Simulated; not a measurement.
# TaO3 under changes of volume

One of the cells (15.529 Å³/atom); the others are scaled copies at fixed shape and fractional positions:

```
CELL_PARAMETERS angstrom
3.96034 0.00000 0.00000
0.00000 3.96034 0.00000
0.00000 0.00000 3.96034
ATOMIC_POSITIONS crystal
Ta 0.50000 0.50000 0.50000
O 0.50000 0.00000 0.50000
O 0.50000 0.50000 0.00000
O 0.00000 0.50000 0.50000
```

The cell comes from a database or a generator and needn't be the stable form of this composition.

| Item | Value |
| --- | --- |
| Program | unnamed code |
| Functional | PBEsol |
| Potentials or basis | built-in PAW |
| Cutoff | 420 eV (not typed: the program's choice for these potentials) |
| k mesh | 7 × 7 × 7 |
| Occupations | fermi-dirac, width 0.05 eV |
| Spin | no spin polarisation |

| volume (Å³/atom) | energy over the lowest point (meV/atom) | pressure (GPa) |
| --- | --- | --- |
| 14.597 | 9.82 | 7.1 |
| 14.908 | 0.72 | 2.5 |
| 15.218 | 0.00 | -1.7 |
| 15.529 | 6.95 | -5.4 |
| 15.839 | ? | ? |
| 16.150 | 40.54 | -11.7 |
| 16.461 | 65.82 | -14.3 |

What does the run at 15.839 Å³/atom give?

Energy over the lowest point 20.66 meV/atom; pressure -8.7 GPa.

Worked out: A Birch-Murnaghan fit of order 3 (a polynomial in V^(-2/3)) to the other rows has its minimum at 15.09 Å³/atom with B0 = V·E''(V) = 199 GPa and B' = 4.4. It gives 20.67 meV/atom at 15.839 Å³/atom, against the run's 20.66, and -dE/dV = -8.7 GPa, against -8.7.

Energies are extrapolated to zero smearing.

Caveats: an odd number of electrons without spin polarisation forces a metal; a magnetic or distorted state may lie lower; the PAW data sets come from PBE, with cores solved anew for the run's functional, which leaves a small shift of forces and pressure.

Time and hardware: 7 timed runs behind this (PBEsol single point; inputs of 4 atoms) took 2.1 to 3.3 s of wall time each (median 2.8 s), on one thread of Intel Xeon at 2.3 GHz. Launch command: `dft run input.yaml --threads 1 --pin off --max-ram 3584MiB --backend cpu --events-out ev --progress --plain --runs-dir out`. The hosts were shared, and the program was a development build.
